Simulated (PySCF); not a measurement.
# pentafluoroethane (C2HF5): NMR shifts at several levels of theory

How much do the NMR shifts of pentafluoroethane (C2HF5) (`FC(F)C(F)(F)F`) depend on the level of theory, and what does each level cost?

Computed with PySCF 2.14.0, with density-fitted response routines of our own, on a single molecule in the gas phase. Atoms count from 0, in the outputs and in this text.

**Experimental background.**

From Wikipedia, Fluorine-19 nuclear magnetic resonance spectroscopy: ¹⁹F shift of F0, F2 against CFCl3 (phase not stated) -141 ppm.

How close the calculation comes is told below.

### Step 1. Starting geometry

8 atoms, charge 0, multiplicity 1; geometry from: GFN2-xTB.

Bonds of the start (Å): F0–C1 1.34, C1–F2 1.34, C1–C3 1.55, C3–F4 1.33, C3–F5 1.33, C3–F6 1.33, C1–H7 1.10.

### Step 2. Relaxing the molecule at PBE0-D3(BJ)/def2-SVP

The job: settings as JSON, then the geometry in Å.

```
{"job": {"xc": "PBE0", "basis": "def2-SVP", "d3": "d3bj", "grid": 1, "kind": "geom"}, "charge": 0, "multiplicity": 1}
F      1.103790    -1.199916     0.668488
C      0.782421    -0.119275    -0.057405
F      1.422410     0.936340     0.466001
C     -0.748491     0.113000     0.001981
F     -1.194050     0.297657     1.236333
F     -1.077875     1.183827    -0.722777
F     -1.389136    -0.935474    -0.518340
H      1.109988    -0.266747    -1.098846
```

The program printed:

```text
step   0  E = -575.03673427  max force = 0.006439
step   1  E = -575.03692007  max force = 0.010846
step   2  E = -575.03743659  max force = 0.003791
step   3  E = -575.03749567  max force = 0.001983
step   4  E = -575.03750376  max force = 0.000303
optimisation converged
```

Wall time 28 s (1 thread, shared host).

Relaxation path:

| step | energy from step 0 (eV) | largest force component (eV/Å) |
| --- | --- | --- |
| 0 | 0.0000 | 0.3311 |
| 1 | -0.0051 | 0.5577 |
| 2 | -0.0191 | 0.1949 |
| 3 | -0.0207 | 0.1020 |
| 4 | -0.0209 | 0.0156 |

Distances of close pairs at the start and the end, largest changes first:

| bond | before (Å) | after (Å) | change (Å) |
| --- | --- | --- | --- |
| C1–C3 | 1.550 | 1.530 | -0.020 |
| C3–F6 | 1.334 | 1.329 | -0.006 |
| C3–F5 | 1.334 | 1.329 | -0.005 |
| C1–F2 | 1.341 | 1.338 | -0.003 |
| C1–H7 | 1.102 | 1.104 | +0.002 |
| F0–C1 | 1.341 | 1.339 | -0.002 |
| C3–F4 | 1.325 | 1.324 | -0.001 |

The next job starts from the end point, and lists it.

| at the end point | value |
| --- | --- |
| point group (found at 0.08 Å tolerance) | Cs |
| rotational constants (GHz, main isotopes) | 3.710, 2.438, 2.019 |
| dipole moment (D) | 1.45 |

### Step 3. Shielding tensors: PBE0/def2-SVP

The job: settings as JSON, then the geometry in Å.

```
{"job": {"kind": "nmr", "xc": "PBE0", "basis": "def2-SVP", "pop": true}, "charge": 0, "multiplicity": 1}
F     -0.090836    -1.731716     0.183181
C      0.349673    -0.594849    -0.369516
F      1.668664    -0.486444    -0.171230
C     -0.351250     0.586835     0.303370
F     -0.093376     0.624865     1.601418
F      0.060637     1.723826    -0.248935
F     -1.663923     0.481189     0.127936
H      0.134543    -0.597140    -1.452361
```

Method: GIAO PBE0/def2-SVP NMR shielding, non-relativistic, gas phase.

The program printed:

```text
coarse grid: 8224 points
cycle   1  E = -574.7567785506  dE =  1.198e+00  |g| = 1.093e+00  |ddm| = 2.937e+00
cycle   2  E = -574.5128411990  dE =  2.439e-01  |g| = 1.666e+00  |ddm| = 1.749e+00
cycle   3  E = -574.9604383909  dE = -4.476e-01  |g| = 3.823e-02  |ddm| = 1.073e+00
cycle   4  E = -574.9606139375  dE = -1.755e-04  |g| = 2.056e-02  |ddm| = 3.685e-02
cycle   5  E = -574.9606717900  dE = -5.785e-05  |g| = 8.140e-03  |ddm| = 1.813e-02
cycle   6  E = -574.9606821544  dE = -1.036e-05  |g| = 9.547e-04  |ddm| = 5.444e-03
cycle   7  E = -574.9606822972  dE = -1.428e-07  |g| = 3.047e-04  |ddm| = 8.897e-04
final grid: 85808 points
cycle   8  E = -575.0339110638  dE = -2.651e-05  |g| = 5.987e-03  |ddm| = 1.432e-02
cycle   9  E = -575.0339055224  dE =  5.541e-06  |g| = 8.470e-03  |ddm| = 9.600e-03
cycle  10  E = -575.0339175727  dE = -1.205e-05  |g| = 3.116e-04  |ddm| = 5.286e-03
cycle  11  E = -575.0339175913  dE = -1.858e-08  |g| = 1.132e-04  |ddm| = 3.884e-04
cycle  12  E = -575.0339175936  dE = -2.294e-09  |g| = 2.606e-05  |ddm| = 1.007e-04
cycle  13  E = -575.0339175937  dE = -8.868e-11  |g| = 1.104e-05  |ddm| = 2.421e-05
converged SCF energy = -575.0339175937

GIAO shielding tensors (ppm)
atom      isotropic    diamagn.    paramagn.     s11        s22        s33       span
  0 F      349.855     469.275    -119.420    257.114    363.486    428.966    171.852
  1 C       85.779     244.561    -158.782     67.495     90.493     99.349     31.854
  2 F      350.137     469.250    -119.113    258.027    363.047    429.337    171.311
  3 C       71.720     245.883    -174.163     62.332     74.698     78.131     15.799
  4 F      304.033     470.464    -166.432    233.374    315.505    363.218    129.844
  5 F      293.680     470.942    -177.262    221.127    302.976    356.937    135.810
  6 F      293.990     470.951    -176.960    221.674    303.971    356.326    134.652
  7 H       26.029      28.760      -2.731     24.100     24.948     29.039      4.938
```

It took 11 s on 1 thread, shared host.

The references, computed at this level on geometries of the same kind, shield at (ppm): ¹H TMS 31.34, ¹³C TMS 193.7, ¹⁹F CFCl3 214.6. Their shielding less the atom's gives the shift. The references are single molecules in the gas phase, so shifts against H2O, NH3, PH3, H3PO4 or CFCl3 are not on the usual liquid scales and can be off by tens of ppm. Atoms listed in one row are averaged.

```csv
atoms,environment,σ (ppm),δ (ppm),measured
C3,CF3 carbon,71.7,122.0,–
C1,sp3 CH bonded to 2 F,85.8,107.9,–
H7,hydrogen on an sp3 CH bonded to 2 F,26.03,5.31,–
"F4, F5, F6",fluorine of a CF3 group,297.2,-82.6,–
"F0, F2",fluorine of a CF2 group,350.0,-135.4,-141.0
```

Measured values: Wikipedia, Fluorine-19 nuclear magnetic resonance spectroscopy, against CFCl3.

The run also stored atomic charges by several schemes (e):

```
     atoms  Mulliken    IAO  Hirshfeld  ESP fit
    F0, F2     -0.21  -0.28      -0.09    -0.15
        C1      0.39   0.41       0.12     0.19
        C3      0.48   0.79       0.24     0.46
F4, F5, F6     -0.17  -0.26      -0.08    -0.15
```

Mayer bond orders: F0–C1 1.07, C1–F2 1.07, C1–C3 0.94, C3–F4 1.14, C3–F5 1.12, C3–F6 1.12.

### Step 4. Shielding tensors: PBE0/def2-TZVP

The job, as its differences from that of step 3:

```diff
@@ -1,2 +1,2 @@
-{"job": {"kind": "nmr", "xc": "PBE0", "basis": "def2-SVP", "pop": true}, "charge": 0, "multiplicity": 1}
+{"job": {"kind": "nmr", "xc": "PBE0", "basis": "def2-TZVP", "pop": true}, "charge": 0, "multiplicity": 1}
 F     -0.090836    -1.731716     0.183181
```

Level: GIAO PBE0/def2-TZVP NMR shielding, non-relativistic, gas phase.

The program printed:

```text
coarse grid: 8224 points
cycle   1  E = -575.5307047494  dE =  1.255e+00  |g| = 1.086e+00  |ddm| = 2.342e+00
cycle   2  E = -575.2796808529  dE =  2.510e-01  |g| = 1.724e+00  |ddm| = 1.168e+00
cycle   3  E = -575.7149190994  dE = -4.352e-01  |g| = 4.162e-02  |ddm| = 6.964e-01
cycle   4  E = -575.7150795039  dE = -1.604e-04  |g| = 2.739e-02  |ddm| = 3.487e-02
cycle   5  E = -575.7151740408  dE = -9.454e-05  |g| = 9.262e-03  |ddm| = 1.624e-02
cycle   6  E = -575.7151857911  dE = -1.175e-05  |g| = 1.322e-03  |ddm| = 4.456e-03
cycle   7  E = -575.7151860375  dE = -2.464e-07  |g| = 4.513e-04  |ddm| = 9.379e-04
final grid: 85808 points
cycle   8  E = -575.7286218990  dE = -9.071e-05  |g| = 4.371e-03  |ddm| = 3.788e-02
cycle   9  E = -575.7286200589  dE =  1.840e-06  |g| = 5.683e-03  |ddm| = 5.161e-03
cycle  10  E = -575.7286253012  dE = -5.242e-06  |g| = 6.143e-04  |ddm| = 2.651e-03
cycle  11  E = -575.7286253470  dE = -4.582e-08  |g| = 2.044e-04  |ddm| = 4.557e-04
cycle  12  E = -575.7286253538  dE = -6.783e-09  |g| = 3.171e-05  |ddm| = 1.432e-04
cycle  13  E = -575.7286253539  dE = -1.214e-10  |g| = 1.463e-05  |ddm| = 2.373e-05
converged SCF energy = -575.7286253539

GIAO shielding tensors (ppm)
atom      isotropic    diamagn.    paramagn.     s11        s22        s33       span
  0 F      328.454     466.097    -137.643    226.949    351.411    407.002    180.053
  1 C       74.752     242.927    -168.176     56.168     80.222     87.865     31.697
  2 F      328.809     466.085    -137.275    227.944    350.922    407.562    179.618
  3 C       60.488     243.714    -183.227     49.429     64.660     67.375     17.946
  4 F      282.028     467.311    -185.283    203.671    288.111    354.303    150.633
  5 F      270.162     467.532    -197.370    189.987    274.039    346.460    156.474
  6 F      270.440     467.547    -197.107    190.548    274.961    345.813    155.265
  7 H       25.871      28.849      -2.978     23.983     24.969     28.661      4.678
```

Run time: 40 s. Hardware: 1 thread, shared host.

This run: δ C3 126.2, C1 111.9, F4 -95.4, F0 -149.8, H7 5.61 ppm (means over like atoms).

### Step 5. Shielding tensors: PBE0/cc-pVDZ

The job, as its differences from that of step 4:

```diff
@@ -1,2 +1,2 @@
-{"job": {"kind": "nmr", "xc": "PBE0", "basis": "def2-TZVP", "pop": true}, "charge": 0, "multiplicity": 1}
+{"job": {"kind": "nmr", "xc": "PBE0", "basis": "cc-pVDZ", "pop": true}, "charge": 0, "multiplicity": 1}
 F     -0.090836    -1.731716     0.183181
```

Level: GIAO PBE0/cc-pVDZ NMR shielding, non-relativistic, gas phase.

The program printed:

```text
coarse grid: 8224 points
cycle   1  E = -575.2962547869  dE =  1.273e+00  |g| = 1.096e+00  |ddm| = 4.885e+00
cycle   2  E = -575.0411361385  dE =  2.551e-01  |g| = 1.689e+00  |ddm| = 3.357e+00
cycle   3  E = -575.4983250799  dE = -4.572e-01  |g| = 3.614e-02  |ddm| = 2.038e+00
cycle   4  E = -575.4984852394  dE = -1.602e-04  |g| = 2.099e-02  |ddm| = 6.201e-02
cycle   5  E = -575.4985473140  dE = -6.207e-05  |g| = 7.935e-03  |ddm| = 3.258e-02
cycle   6  E = -575.4985571586  dE = -9.845e-06  |g| = 7.749e-04  |ddm| = 9.035e-03
final grid: 85808 points
cycle   7  E = -575.5012140887  dE = -3.380e-05  |g| = 6.238e-03  |ddm| = 4.005e-02
cycle   8  E = -575.5012076929  dE =  6.396e-06  |g| = 9.014e-03  |ddm| = 1.917e-02
cycle   9  E = -575.5012212901  dE = -1.360e-05  |g| = 3.207e-04  |ddm| = 1.078e-02
cycle  10  E = -575.5012213097  dE = -1.963e-08  |g| = 1.349e-04  |ddm| = 8.248e-04
cycle  11  E = -575.5012213126  dE = -2.894e-09  |g| = 3.708e-05  |ddm| = 2.050e-04
cycle  12  E = -575.5012213128  dE = -1.808e-10  |g| = 1.231e-05  |ddm| = 5.242e-05
converged SCF energy = -575.5012213128

GIAO shielding tensors (ppm)
atom      isotropic    diamagn.    paramagn.     s11        s22        s33       span
  0 F      345.140     469.439    -124.299    252.352    360.596    422.472    170.120
  1 C       88.493     245.017    -156.524     70.385     93.821    101.274     30.889
  2 F      345.456     469.412    -123.955    253.256    360.137    422.976    169.719
  3 C       75.327     248.716    -173.388     66.522     78.342     81.118     14.596
  4 F      301.741     470.866    -169.125    233.167    309.892    362.164    128.997
  5 F      291.346     471.325    -179.979    220.708    297.098    356.232    135.524
  6 F      291.701     471.319    -179.618    221.286    298.223    355.593    134.308
  7 H       26.020      29.074      -3.054     23.957     25.062     29.040      5.084
```

It took 9.3 s on 1 thread, shared host.

Key values: δ C3 121.4, C1 108.3, F4 -94.0, F0 -144.4, H7 5.27 ppm (means over like atoms).

### Step 6. Shielding tensors: PBE0/cc-pVTZ

The job, as its differences from that of step 5:

```diff
@@ -1,2 +1,2 @@
-{"job": {"kind": "nmr", "xc": "PBE0", "basis": "cc-pVDZ", "pop": true}, "charge": 0, "multiplicity": 1}
+{"job": {"kind": "nmr", "xc": "PBE0", "basis": "cc-pVTZ", "pop": true}, "charge": 0, "multiplicity": 1}
 F     -0.090836    -1.731716     0.183181
```

Level: GIAO PBE0/cc-pVTZ NMR shielding, non-relativistic, gas phase.

The program printed:

```text
coarse grid: 8224 points
cycle   1  E = -575.5106432134  dE =  1.243e+00  |g| = 1.087e+00  |ddm| = 5.002e+00
cycle   2  E = -575.2631927141  dE =  2.475e-01  |g| = 1.725e+00  |ddm| = 2.773e+00
cycle   3  E = -575.6939158242  dE = -4.307e-01  |g| = 3.963e-02  |ddm| = 1.689e+00
cycle   4  E = -575.6940617389  dE = -1.459e-04  |g| = 2.600e-02  |ddm| = 6.022e-02
cycle   5  E = -575.6941443759  dE = -8.264e-05  |g| = 9.111e-03  |ddm| = 3.320e-02
cycle   6  E = -575.6941555816  dE = -1.121e-05  |g| = 1.191e-03  |ddm| = 9.223e-03
cycle   7  E = -575.6941557688  dE = -1.872e-07  |g| = 4.519e-04  |ddm| = 1.872e-03
final grid: 85808 points
cycle   8  E = -575.6950680580  dE = -7.917e-05  |g| = 6.157e-03  |ddm| = 4.747e-02
cycle   9  E = -575.6950625647  dE =  5.493e-06  |g| = 8.809e-03  |ddm| = 1.604e-02
cycle  10  E = -575.6950741618  dE = -1.160e-05  |g| = 4.182e-04  |ddm| = 8.859e-03
cycle  11  E = -575.6950741847  dE = -2.283e-08  |g| = 1.926e-04  |ddm| = 8.939e-04
cycle  12  E = -575.6950741911  dE = -6.414e-09  |g| = 3.670e-05  |ddm| = 2.999e-04
cycle  13  E = -575.6950741912  dE = -1.464e-10  |g| = 1.681e-05  |ddm| = 5.109e-05
converged SCF energy = -575.6950741912

GIAO shielding tensors (ppm)
atom      isotropic    diamagn.    paramagn.     s11        s22        s33       span
  0 F      330.811     468.574    -137.763    230.768    352.492    409.174    178.406
  1 C       76.091     241.094    -165.003     57.565     81.457     89.251     31.687
  2 F      331.150     468.549    -137.399    231.711    352.019    409.720    178.009
  3 C       62.179     243.092    -180.913     51.203     66.080     69.253     18.050
  4 F      284.715     469.344    -184.629    207.077    291.210    355.856    148.779
  5 F      273.476     469.644    -196.168    194.237    277.808    348.382    154.145
  6 F      273.783     469.655    -195.872    194.801    278.817    347.732    152.931
  7 H       25.722      29.334      -3.612     23.761     24.790     28.616      4.855
```

Wall time 38 s (1 thread, shared host).

Key values: δ C3 125.1, C1 111.2, F4 -94.7, F0 -148.4, H7 5.57 ppm (means over like atoms).

### Step 7. Shielding tensors: PBE0/aug-cc-pVDZ

The job, as its differences from that of step 6:

```diff
@@ -1,2 +1,2 @@
-{"job": {"kind": "nmr", "xc": "PBE0", "basis": "cc-pVTZ", "pop": true}, "charge": 0, "multiplicity": 1}
+{"job": {"kind": "nmr", "xc": "PBE0", "basis": "aug-cc-pVDZ", "pop": true}, "charge": 0, "multiplicity": 1}
 F     -0.090836    -1.731716     0.183181
```

Method: GIAO PBE0/aug-cc-pVDZ NMR shielding, non-relativistic, gas phase.

The program printed:

```text
coarse grid: 8224 points
cycle   1  E = -575.3813039103  dE =  1.270e+00  |g| = 9.921e-01  |ddm| = 5.047e+00
cycle   2  E = -575.1670606760  dE =  2.142e-01  |g| = 1.551e+00  |ddm| = 2.995e+00
cycle   3  E = -575.5497522169  dE = -3.827e-01  |g| = 4.512e-02  |ddm| = 1.844e+00
cycle   4  E = -575.5499809795  dE = -2.288e-04  |g| = 2.550e-02  |ddm| = 7.953e-02
cycle   5  E = -575.5500744959  dE = -9.352e-05  |g| = 8.735e-03  |ddm| = 3.631e-02
cycle   6  E = -575.5500861147  dE = -1.162e-05  |g| = 1.448e-03  |ddm| = 1.021e-02
cycle   7  E = -575.5500864634  dE = -3.487e-07  |g| = 3.589e-04  |ddm| = 2.560e-03
final grid: 85808 points
cycle   8  E = -575.5526797743  dE = -3.765e-05  |g| = 6.545e-03  |ddm| = 7.100e-02
cycle   9  E = -575.5526725609  dE =  7.213e-06  |g| = 9.542e-03  |ddm| = 2.029e-02
cycle  10  E = -575.5526875013  dE = -1.494e-05  |g| = 3.740e-04  |ddm| = 1.099e-02
cycle  11  E = -575.5526875273  dE = -2.596e-08  |g| = 1.631e-04  |ddm| = 9.412e-04
cycle  12  E = -575.5526875319  dE = -4.663e-09  |g| = 3.792e-05  |ddm| = 2.500e-04
cycle  13  E = -575.5526875321  dE = -1.812e-10  |g| = 1.718e-05  |ddm| = 5.647e-05
converged SCF energy = -575.5526875321

GIAO shielding tensors (ppm)
atom      isotropic    diamagn.    paramagn.     s11        s22        s33       span
  0 F      337.739     467.499    -129.760    243.406    358.277    411.535    168.129
  1 C       88.875     224.947    -136.073     69.894     94.500    102.231     32.338
  2 F      338.091     467.469    -129.378    244.363    357.849    412.061    167.699
  3 C       75.143     235.092    -159.949     63.671     79.849     81.907     18.236
  4 F      293.972     468.059    -174.087    220.747    300.393    360.776    140.030
  5 F      282.503     468.788    -186.285    207.631    286.330    353.548    145.917
  6 F      282.730     468.690    -185.959    208.175    287.179    352.837    144.662
  7 H       25.629      28.427      -2.799     23.580     24.650     28.656      5.077
```

Wall time 29 s (1 thread, shared host).

In short: δ C3 120.0, C1 106.2, F4 -92.3, F0 -143.8, H7 5.77 ppm (means over like atoms).

### Step 8. Nuclear shieldings: PBE0/IGLO-III

The job, as its differences from that of step 7:

```diff
@@ -1,2 +1,2 @@
-{"job": {"kind": "nmr", "xc": "PBE0", "basis": "aug-cc-pVDZ", "pop": true}, "charge": 0, "multiplicity": 1}
+{"job": {"kind": "nmr", "xc": "PBE0", "basis": "IGLO-III", "pop": true}, "charge": 0, "multiplicity": 1}
 F     -0.090836    -1.731716     0.183181
```

Method: GIAO PBE0/IGLO-III NMR shielding, non-relativistic, gas phase.

The program printed:

```text
coarse grid: 8224 points
cycle   1  E = -575.5339782935  dE =  1.267e+00  |g| = 1.092e+00  |ddm| = 2.170e+00
cycle   2  E = -575.2798350557  dE =  2.541e-01  |g| = 1.741e+00  |ddm| = 9.534e-01
cycle   3  E = -575.7199738480  dE = -4.401e-01  |g| = 4.480e-02  |ddm| = 5.608e-01
cycle   4  E = -575.7201477547  dE = -1.739e-04  |g| = 2.946e-02  |ddm| = 2.991e-02
cycle   5  E = -575.7202553692  dE = -1.076e-04  |g| = 9.868e-03  |ddm| = 1.253e-02
cycle   6  E = -575.7202682346  dE = -1.287e-05  |g| = 1.555e-03  |ddm| = 3.300e-03
cycle   7  E = -575.7202685649  dE = -3.303e-07  |g| = 5.058e-04  |ddm| = 8.056e-04
final grid: 85808 points
cycle   8  E = -575.7348066889  dE = -1.146e-04  |g| = 5.587e-03  |ddm| = 4.738e-02
cycle   9  E = -575.7348026250  dE =  4.064e-06  |g| = 7.706e-03  |ddm| = 4.694e-03
cycle  10  E = -575.7348115718  dE = -8.947e-06  |g| = 5.025e-04  |ddm| = 2.540e-03
cycle  11  E = -575.7348115983  dE = -2.654e-08  |g| = 2.524e-04  |ddm| = 3.454e-04
cycle  12  E = -575.7348116094  dE = -1.110e-08  |g| = 4.036e-05  |ddm| = 1.401e-04
cycle  13  E = -575.7348116096  dE = -1.885e-10  |g| = 1.641e-05  |ddm| = 1.853e-05
converged SCF energy = -575.7348116096

GIAO shielding tensors (ppm)
atom      isotropic    diamagn.    paramagn.     s11        s22        s33       span
  0 F      326.983     462.398    -135.415    225.295    349.595    406.059    180.764
  1 C       70.670     248.558    -177.888     51.820     76.391     83.800     31.979
  2 F      327.351     462.368    -135.017    226.286    349.143    406.624    180.339
  3 C       56.817     250.434    -193.616     45.489     61.069     63.894     18.406
  4 F      279.992     462.470    -182.477    201.542    285.975    352.461    150.919
  5 F      267.829     462.693    -194.864    187.482    271.368    344.636    157.155
  6 F      268.106     462.692    -194.585    188.073    272.349    343.897    155.823
  7 H       25.621      27.931      -2.309     23.607     24.650     28.607      5.000
```

Wall time 42 s (1 thread, shared host).

Key values: δ C3 127.0, C1 113.1, F4 -97.3, F0 -152.5, H7 5.75 ppm (means over like atoms).

### Step 9. Comparing the runs: NMR shifts

Shifts (ppm), means over like atoms, with basis size and wall time (the measured row can stand on another reference than the computed rows):

```csv
run,C3,C1,H7,F4,F0,functions,time
PBE0/def2-SVP,122.0,107.9,5.31,-82.6,-135.4,103,11 s
PBE0/def2-TZVP,126.2,111.9,5.61,-95.4,-149.8,223,40 s
PBE0/cc-pVDZ,121.4,108.3,5.27,-94.0,-144.4,103,9.3 s
PBE0/cc-pVTZ,125.1,111.2,5.57,-94.7,-148.4,224,38 s
PBE0/aug-cc-pVDZ,120.0,106.2,5.77,-92.3,-143.8,170,29 s
PBE0/IGLO-III,127.0,113.1,5.75,-97.3,-152.5,255,42 s
measured,–,–,–,–,-141.0,–,–
```

Measured: Wikipedia, Fluorine-19 nuclear magnetic resonance spectroscopy.

### Step 10. What came out

```
                                                                 quantity                    value
                                                              point group                       Cs
                                     rotational constants (main isotopes)     3.71, 2.44, 2.02 GHz
                                   ¹³C shifts against TMS (PBE0/def2-SVP)         122.0, 107.9 ppm
                                    ¹H shifts against TMS (PBE0/def2-SVP)                 5.31 ppm
¹⁹F shifts against CFCl3 (PBE0/def2-SVP, means over atoms taken as alike)        -82.6, -135.4 ppm
                                 measured, and computed on the same scale  F0 δ -141.0, -135.4 ppm
                                                 range of the shift of F0     -152.5 to -135.4 ppm
```

What this shows: Single values in the summary come from the first run of each kind that ended normally (PBE0/def2-SVP), which need not be the best level. The optimisation took 4 steps and gained 0.021 eV; among the close pairs (by a distance rule), C1–C3 changed most, from 1.550 to 1.530 Å. No frequency check was run at this level, so the end point may be a saddle. At PBE0/def2-SVP: The widest tensor belongs to F0, F2: span 172 ppm, with a paramagnetic part of -119 ppm. The one measured ¹⁹F shift is missed by +5.6 ppm (computed less measured, unscaled). Vibration, temperature and solvent are missing from the calculation, so part of the miss against the measured shifts is not the functional's. In ppm, F0 (with its like atoms) moves most: its shift spreads over 17.2 ppm, from -152.5 (PBE0/IGLO-III) to -135.4 (PBE0/def2-SVP). For the one measured ¹⁹F shift, PBE0/aug-cc-pVDZ misses least (2.8 ppm, 29 s) and PBE0/IGLO-III most (11.5 ppm, 42 s); the quickest, PBE0/cc-pVDZ, misses by 3.4 ppm in 9.3 s. One molecule ranks no method: errors cancel, and vibration and temperature are missing from all runs.
